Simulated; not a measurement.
# NaSe (doublet): PBE, r2SCAN, PBE0, B3LYP, r2SCANh, r2SCAN0, wB97M-V, B2PLYP over vertical spin and charge gaps, cc-pVTZ, part 2 of 3

Gaussian basis; cc-pVTZ, all electrons in the functionals, frozen cores in the correlation of double hybrids and RPA. Earlier steps stand in the parts before.

### Step 13. PBE0, charge 1, triplet

in.yaml

```yaml
crystal:
  periodic: [false, false, false]
  atoms:
    - {symbol: Se, position_ang: [0.000000, 0.000000, 0.000000]}
    - {symbol: Na, position_ang: [0.000000, 0.000000, 2.604000]}
basis:
  gaussian: {orbitals: cc-pVTZ}
total_charge: 1
magnetization: {spin_polarized: true, initial_magnetization: 2}
hamiltonian: {xc: {name: PBE0}}
output: {orbitals: {seedname: orbitals}}
```

Launch:

```bash
$ dft run in.yaml --threads 1 --pin off --events-out ev --progress --plain --max-ram 2393MiB
```

Standard output, shortened:

```text
Functional definition: PBE0
  name "PBE0"
  cite "Adamo & Barone, J. Chem. Phys. 110, 6158 (1999) doi:10.1063/1.478522"
  cite "Perdew, Burke & Ernzerhof, Phys. Rev. Lett. 77, 3865 (1996) doi:10.1103/PhysRevLett.77.3865"
  parent pbe
[...]
471 factors; integrals over basis functions are off by at most 1.0e-3 eV
[...]
mean field -69749.67050487 eV, -2563.2531130291 hartree, gradient 1.0e-5 eV, S^2 2.004240; 1 other end points of the search recorded, 0 dependent functions left out
reference -69749.67053601 eV, -2563.2531141737 hartree; 23, 21 occupied and 54, 56 virtual orbitals, 471 factors
Total energy: -69749.67053601 eV, -2563.2531141737 hartree
```

Wall time 3.5 s (1 thread of AMD EPYC 7B13, shared host).

From the report: ⟨S²⟩ of the determinant 2.004 (pure triplet: 2.00).

From charge 0, doublet: +165.7 kcal/mol.

### Step 14. B3LYP, charge 0, doublet

in.yaml

```yaml
crystal:
  periodic: [false, false, false]
  atoms:
    - {symbol: Se, position_ang: [0.000000, 0.000000, 0.000000]}
    - {symbol: Na, position_ang: [0.000000, 0.000000, 2.604000]}
basis:
  gaussian: {orbitals: cc-pVTZ}
magnetization: {spin_polarized: true, initial_magnetization: 1}
hamiltonian: {xc: {name: B3LYP}}
```

The command is unchanged.

Standard output, shortened:

```text
Functional definition: B3LYP
  name "B3LYP"
  cite "Stephens, Devlin, Chabalowski & Frisch, J. Phys. Chem. 98, 11623 (1994) doi:10.1021/j100096a001"
  cite "Becke, Phys. Rev. A 38, 3098 (1988) doi:10.1103/PhysRevA.38.3098"
  cite "Lee, Yang & Parr, Phys. Rev. B 37, 785 (1988) doi:10.1103/PhysRevB.37.785"
  cite "Vosko, Wilk & Nusair, Can. J. Phys. 58, 1200 (1980) doi:10.1139/p80-159"
[...]
471 factors; integrals over basis functions are off by at most 1.0e-3 eV
[...]
mean field -69768.75189279 eV, -2563.9543411015 hartree, gradient 7.5e-6 eV, S^2 0.753831; 2 other end points of the search recorded, 0 dependent functions left out
reference -69768.75214110 eV, -2563.9543502266 hartree; 23, 22 occupied and 54, 55 virtual orbitals, 471 factors
Total energy: -69768.75214110 eV, -2563.9543502266 hartree
```

It took 5.5 s on 1 thread of AMD EPYC 7B13, shared host.

From the report: ⟨S²⟩ of the determinant 0.754 (pure doublet: 0.75).

### Step 15. B3LYP, charge 0, quartet

in.yaml, as its differences from that of step 14:

```diff
@@ -7,3 +7,3 @@
   gaussian: {orbitals: cc-pVTZ}
-magnetization: {spin_polarized: true, initial_magnetization: 1}
+magnetization: {spin_polarized: true, initial_magnetization: 3}
 hamiltonian: {xc: {name: B3LYP}}
```

Launched as before.

Standard output, shortened:

```text
Functional definition: B3LYP
  name "B3LYP"
  cite "Stephens, Devlin, Chabalowski & Frisch, J. Phys. Chem. 98, 11623 (1994) doi:10.1021/j100096a001"
  cite "Becke, Phys. Rev. A 38, 3098 (1988) doi:10.1103/PhysRevA.38.3098"
  cite "Lee, Yang & Parr, Phys. Rev. B 37, 785 (1988) doi:10.1103/PhysRevB.37.785"
  cite "Vosko, Wilk & Nusair, Can. J. Phys. 58, 1200 (1980) doi:10.1139/p80-159"
[...]
471 factors; integrals over basis functions are off by at most 1.0e-3 eV
[...]
mean field -69765.98906706 eV, -2563.8528091287 hartree, gradient 1.2e-5 eV, S^2 3.752622; 1 other end points of the search recorded, 0 dependent functions left out
reference -69765.98925153 eV, -2563.8528159077 hartree; 24, 21 occupied and 53, 56 virtual orbitals, 471 factors
Total energy: -69765.98925153 eV, -2563.8528159077 hartree
```

It took 8 s on 1 thread of AMD EPYC 7B13, shared host.

From the report: ⟨S²⟩ of the determinant 3.753 (pure quartet: 3.75).

From charge 0, doublet: +63.7 kcal/mol.

### Step 16. B3LYP, charge 1, singlet

in.yaml, as its differences from that of step 15:

```diff
@@ -7,3 +7,4 @@
   gaussian: {orbitals: cc-pVTZ}
-magnetization: {spin_polarized: true, initial_magnetization: 3}
+total_charge: 1
+magnetization: {spin_polarized: true, initial_magnetization: 0}
 hamiltonian: {xc: {name: B3LYP}}
```

The command is unchanged.

Standard output, shortened:

```text
Functional definition: B3LYP
  name "B3LYP"
  cite "Stephens, Devlin, Chabalowski & Frisch, J. Phys. Chem. 98, 11623 (1994) doi:10.1021/j100096a001"
  cite "Becke, Phys. Rev. A 38, 3098 (1988) doi:10.1103/PhysRevA.38.3098"
  cite "Lee, Yang & Parr, Phys. Rev. B 37, 785 (1988) doi:10.1103/PhysRevB.37.785"
  cite "Vosko, Wilk & Nusair, Can. J. Phys. 58, 1200 (1980) doi:10.1139/p80-159"
[...]
471 factors; integrals over basis functions are off by at most 1.0e-3 eV
[...]
mean field -69761.09336994 eV, -2563.6728955778 hartree, gradient 1.1e-5 eV, S^2 1.005879; 9 other end points of the search recorded, 0 dependent functions left out
reference -69761.09358507 eV, -2563.6729034837 hartree; 22, 22 occupied and 55, 55 virtual orbitals, 471 factors
Total energy: -69761.09358507 eV, -2563.6729034837 hartree
```

Run time: 24 s. Hardware: 1 thread of AMD EPYC 7B13, shared host.

From the report: ⟨S²⟩ of the determinant 1.006 (pure singlet: 0.00). The determinant of B3LYP (⟨S²⟩ 1.01) is far from a pure spin state, so its energy mixes those of several spin states; that is harmless only where they are near-degenerate.

From charge 0, doublet: +176.6 kcal/mol.

### Step 17. B3LYP, charge 1, triplet

in.yaml, as its differences from that of step 16:

```diff
@@ -8,3 +8,3 @@
 total_charge: 1
-magnetization: {spin_polarized: true, initial_magnetization: 0}
+magnetization: {spin_polarized: true, initial_magnetization: 2}
 hamiltonian: {xc: {name: B3LYP}}
```

Launched as before.

Standard output, shortened:

```text
Functional definition: B3LYP
  name "B3LYP"
  cite "Stephens, Devlin, Chabalowski & Frisch, J. Phys. Chem. 98, 11623 (1994) doi:10.1021/j100096a001"
  cite "Becke, Phys. Rev. A 38, 3098 (1988) doi:10.1103/PhysRevA.38.3098"
  cite "Lee, Yang & Parr, Phys. Rev. B 37, 785 (1988) doi:10.1103/PhysRevB.37.785"
  cite "Vosko, Wilk & Nusair, Can. J. Phys. 58, 1200 (1980) doi:10.1139/p80-159"
[...]
471 factors; integrals over basis functions are off by at most 1.0e-3 eV
[...]
mean field -69761.41894407 eV, -2563.6848602066 hartree, gradient 2.6e-5 eV, S^2 2.003102; 1 other end points of the search recorded, 0 dependent functions left out
reference -69761.41916255 eV, -2563.6848682354 hartree; 23, 21 occupied and 54, 56 virtual orbitals, 471 factors
Total energy: -69761.41916255 eV, -2563.6848682354 hartree
```

Wall time 3.8 s (1 thread of AMD EPYC 7B13, shared host).

From the report: ⟨S²⟩ of the determinant 2.003 (pure triplet: 2.00).

From charge 0, doublet: +169.1 kcal/mol.

### Step 18. r2SCANh, charge 0, doublet

in.yaml

```yaml
crystal:
  periodic: [false, false, false]
  atoms:
    - {symbol: Se, position_ang: [0.000000, 0.000000, 0.000000]}
    - {symbol: Na, position_ang: [0.000000, 0.000000, 2.604000]}
basis:
  gaussian: {orbitals: cc-pVTZ}
magnetization: {spin_polarized: true, initial_magnetization: 1}
hamiltonian: {xc: {name: r2SCANh}}
```

Same command.

Standard output, shortened:

```text
Functional definition: r2SCANh
  name "r2SCANh"
  cite "Bursch, Neugebauer, Ehlert & Grimme, J. Chem. Phys. 156, 134105 (2022) doi:10.1063/5.0086040"
  cite "Furness, Kaplan, Ning, Perdew & Sun, J. Phys. Chem. Lett. 11, 8208 (2020) doi:10.1021/acs.jpclett.0c02405"
  cite "Furness, Kaplan, Ning, Perdew & Sun, J. Phys. Chem. Lett. 11, 9248 (2020) doi:10.1021/acs.jpclett.0c03077"
  parent r2scan
[...]
471 factors; integrals over basis functions are off by at most 1.0e-3 eV
[...]
mean field -69766.08129764 eV, -2563.8561985399 hartree, gradient 8.5e-6 eV, S^2 0.756158; 2 other end points of the search recorded, 0 dependent functions left out
reference -69766.08133620 eV, -2563.8561999568 hartree; 23, 22 occupied and 54, 55 virtual orbitals, 471 factors
Total energy: -69766.08133620 eV, -2563.8561999568 hartree
```

It took 9.5 s on 1 thread of AMD EPYC 7B13, shared host.

From the report: ⟨S²⟩ of the determinant 0.756 (pure doublet: 0.75).

### Step 19. r2SCANh, charge 1, triplet

in.yaml, as its differences from that of step 18:

```diff
@@ -7,3 +7,4 @@
   gaussian: {orbitals: cc-pVTZ}
-magnetization: {spin_polarized: true, initial_magnetization: 1}
+total_charge: 1
+magnetization: {spin_polarized: true, initial_magnetization: 2}
 hamiltonian: {xc: {name: r2SCANh}}
```

Same command.

Standard output, shortened:

```text
Functional definition: r2SCANh
  name "r2SCANh"
  cite "Bursch, Neugebauer, Ehlert & Grimme, J. Chem. Phys. 156, 134105 (2022) doi:10.1063/5.0086040"
  cite "Furness, Kaplan, Ning, Perdew & Sun, J. Phys. Chem. Lett. 11, 8208 (2020) doi:10.1021/acs.jpclett.0c02405"
  cite "Furness, Kaplan, Ning, Perdew & Sun, J. Phys. Chem. Lett. 11, 9248 (2020) doi:10.1021/acs.jpclett.0c03077"
  parent r2scan
[...]
471 factors; integrals over basis functions are off by at most 1.0e-3 eV
[...]
mean field -69758.89588983 eV, -2563.5921396732 hartree, gradient 3.2e-6 eV, S^2 2.005830; 1 other end points of the search recorded, 0 dependent functions left out
reference -69758.89590333 eV, -2563.5921401694 hartree; 23, 21 occupied and 54, 56 virtual orbitals, 471 factors
Total energy: -69758.89590333 eV, -2563.5921401694 hartree
```

Run time: 6.5 s. Hardware: 1 thread of AMD EPYC 7B13, shared host.

From the report: ⟨S²⟩ of the determinant 2.006 (pure triplet: 2.00).

From charge 0, doublet: +165.7 kcal/mol.

### Step 20. r2SCAN0, charge 0, doublet

in.yaml

```yaml
crystal:
  periodic: [false, false, false]
  atoms:
    - {symbol: Se, position_ang: [0.000000, 0.000000, 0.000000]}
    - {symbol: Na, position_ang: [0.000000, 0.000000, 2.604000]}
basis:
  gaussian: {orbitals: cc-pVTZ}
magnetization: {spin_polarized: true, initial_magnetization: 1}
hamiltonian: {xc: {name: r2SCAN0}}
```

Same command.

Standard output, shortened:

```text
Functional definition: r2SCAN0
  name "r2SCAN0"
  cite "Bursch, Neugebauer, Ehlert & Grimme, J. Chem. Phys. 156, 134105 (2022) doi:10.1063/5.0086040"
  cite "Furness, Kaplan, Ning, Perdew & Sun, J. Phys. Chem. Lett. 11, 8208 (2020) doi:10.1021/acs.jpclett.0c02405"
  cite "Furness, Kaplan, Ning, Perdew & Sun, J. Phys. Chem. Lett. 11, 9248 (2020) doi:10.1021/acs.jpclett.0c03077"
  parent r2scan
[...]
471 factors; integrals over basis functions are off by at most 1.0e-3 eV
[...]
mean field -69765.89997868 eV, -2563.8495351909 hartree, gradient 1.6e-5 eV, S^2 0.756313; 1 other end points of the search recorded, 0 dependent functions left out
reference -69765.90001057 eV, -2563.8495363630 hartree; 23, 22 occupied and 54, 55 virtual orbitals, 471 factors
Total energy: -69765.90001057 eV, -2563.8495363630 hartree
```

It took 7.5 s on 1 thread of AMD EPYC 7B13, shared host.

From the report: ⟨S²⟩ of the determinant 0.756 (pure doublet: 0.75).

### Step 21. r2SCAN0, charge 0, quartet

in.yaml, as its differences from that of step 20:

```diff
@@ -7,3 +7,3 @@
   gaussian: {orbitals: cc-pVTZ}
-magnetization: {spin_polarized: true, initial_magnetization: 1}
+magnetization: {spin_polarized: true, initial_magnetization: 3}
 hamiltonian: {xc: {name: r2SCAN0}}
```

Same command.

Standard output, shortened:

```text
Functional definition: r2SCAN0
  name "r2SCAN0"
  cite "Bursch, Neugebauer, Ehlert & Grimme, J. Chem. Phys. 156, 134105 (2022) doi:10.1063/5.0086040"
  cite "Furness, Kaplan, Ning, Perdew & Sun, J. Phys. Chem. Lett. 11, 8208 (2020) doi:10.1021/acs.jpclett.0c02405"
  cite "Furness, Kaplan, Ning, Perdew & Sun, J. Phys. Chem. Lett. 11, 9248 (2020) doi:10.1021/acs.jpclett.0c03077"
  parent r2scan
[...]
471 factors; integrals over basis functions are off by at most 1.0e-3 eV
[...]
mean field -69763.15624949 eV, -2563.7487050032 hartree, gradient 1.0e-5 eV, S^2 3.755757; 1 other end points of the search recorded, 0 dependent functions left out
reference -69763.15627405 eV, -2563.7487059056 hartree; 24, 21 occupied and 53, 56 virtual orbitals, 471 factors
Total energy: -69763.15627405 eV, -2563.7487059056 hartree
```

Wall time 12 s (1 thread of AMD EPYC 7B13, shared host).

From the report: ⟨S²⟩ of the determinant 3.756 (pure quartet: 3.75).

From charge 0, doublet: +63.3 kcal/mol.

### Step 22. wB97M-V, charge 0, doublet

in.yaml

```yaml
crystal:
  periodic: [false, false, false]
  atoms:
    - {symbol: Se, position_ang: [0.000000, 0.000000, 0.000000]}
    - {symbol: Na, position_ang: [0.000000, 0.000000, 2.604000]}
basis:
  gaussian: {orbitals: cc-pVTZ}
magnetization: {spin_polarized: true, initial_magnetization: 1}
hamiltonian: {xc: {name: wB97M-V}}
output: {orbitals: {seedname: orbitals}}
```

The command is unchanged.

Standard output, shortened:

```text
Functional definition: wB97M-V
  name "wB97M-V"
  cite "Mardirossian & Head-Gordon, J. Chem. Phys. 144, 214110 (2016) doi:10.1063/1.4952647"
  cite "Becke, J. Chem. Phys. 107, 8554 (1997) doi:10.1063/1.475007"
  cite "Vydrov & Van Voorhis, J. Chem. Phys. 133, 244103 (2010) doi:10.1063/1.3521275"
  # Of w^i u^j: cxij and so on, Table III.
[...]
  gx(w, u) = 1 - cx + cx01*u + cx10*w
[...]
471 factors; integrals over basis functions are off by at most 1.0e-3 eV
148 factors; integrals over basis functions are off by at most 1.1e-4 eV
[...]
mean field -69763.35452232 eV, -2563.7559913951 hartree, gradient 1.2e-5 eV, S^2 0.753313; 1 other end points of the search recorded, 0 dependent functions left out
reference -69763.35460755 eV, -2563.7559945272 hartree; 23, 22 occupied and 54, 55 virtual orbitals, 471 factors
Total energy: -69763.35460755 eV, -2563.7559945272 hartree
```

Wall time 17 s (1 thread of AMD EPYC 7B13, shared host); peak memory 0.33 GiB.

From the report: ⟨S²⟩ of the determinant 0.753 (pure doublet: 0.75).

### Step 23. wB97M-V, charge 0, quartet

in.yaml

```yaml
crystal:
  periodic: [false, false, false]
  atoms:
    - {symbol: Se, position_ang: [0.000000, 0.000000, 0.000000]}
    - {symbol: Na, position_ang: [0.000000, 0.000000, 2.604000]}
basis:
  gaussian: {orbitals: cc-pVTZ}
magnetization: {spin_polarized: true, initial_magnetization: 3}
hamiltonian: {xc: {name: wB97M-V}}
output: {forces: true, orbitals: {seedname: orbitals}}
```

The command is unchanged.

Standard output:

```text
Functional definition: wB97M-V
  name "wB97M-V"
  cite "Mardirossian & Head-Gordon, J. Chem. Phys. 144, 214110 (2016) doi:10.1063/1.4952647"
  cite "Becke, J. Chem. Phys. 107, 8554 (1997) doi:10.1063/1.475007"
  cite "Vydrov & Van Voorhis, J. Chem. Phys. 133, 244103 (2010) doi:10.1063/1.3521275"
  # Of w^i u^j: cxij and so on, Table III.
  parameter omega = 0.3/bohr
  parameter cx = 0.15
  parameter cx01 = 1.007
  parameter cx10 = 0.259
  parameter css00 = 0.443
  parameter css04 = -1.437
  parameter css10 = -4.535
  parameter css20 = -3.390
  parameter css43 = 4.278
  parameter cos00 = 1.000
  parameter cos10 = 1.358
  parameter cos20 = 2.924
  parameter cos21 = -8.812
  parameter cos60 = -1.390
  parameter cos61 = 9.142
  parameter b = 6.0
  parameter c = 0.01
  gx(w, u) = 1 - cx + cx01*u + cx10*w
  gss(w, u) = css00 + css04*u^4 + css10*w + css20*w^2 + css43*w^4*u^3
  gos(w, u) = cos00 + cos10*w + (cos20 + cos21*u)*w^2 + (cos60 + cos61*u)*w^6
  exchange = spin_sum(e_x_unif_sr(omega)*gx(b97_w, b97_u_x)) + cx*exact_x_sr(omega) + exact_x_lr(omega)
  correlation = spin_sum(e_c_pw_mod_same_spin*gss(b97_w, b97_u_same))
      + integral(e_c_pw_mod_opposite_spin*gos(b97_w_opposite, b97_u_opposite)) + vv10(b, c)
471 factors; integrals over basis functions are off by at most 1.0e-3 eV
148 factors; integrals over basis functions are off by at most 1.1e-4 eV
mean field evaluation 1: about -69760.3032 eV, gradient 4.9e0 eV
mean field evaluation 2: about -69760.4841 eV, gradient 2.5e0 eV
mean field evaluation 4: about -69760.5084 eV, gradient 7.3e-1 eV
mean field evaluation 8: about -69760.5212 eV, gradient 5.6e-2 eV
mean field evaluation 16: about -69760.5213 eV, gradient 3.2e-4 eV
mean field evaluation 32: about -69760.5213 eV, gradient 1.2e-5 eV
mean field -69760.52130247 eV, -2563.6518724859 hartree, gradient 1.2e-5 eV, S^2 3.753015; 1 other end points of the search recorded, 0 dependent functions left out
the calculation of the forces begins
reference -69760.52133966 eV, -2563.6518738530 hartree; 24, 21 occupied and 53, 56 virtual orbitals, 471 factors
Total energy: -69760.52133966 eV, -2563.6518738530 hartree
Atom 0 at     0.000000     0.000000     0.000000 Å, force     0.000000    -0.000000    -1.420318 eV/Å
Atom 1 at     0.000000     0.000000     2.604000 Å, force    -0.000000     0.000000     1.420318 eV/Å
Dipole moment:    -0.000000     0.000000    -0.543140 e Å
```

Run time: 26 s. Hardware: 1 thread of AMD EPYC 7B13, shared host; peak memory 0.34 GiB.

From the report: ⟨S²⟩ of the determinant 3.753 (pure quartet: 3.75).

From charge 0, doublet: +65.3 kcal/mol.

(Part 2 of 3 ends here.)
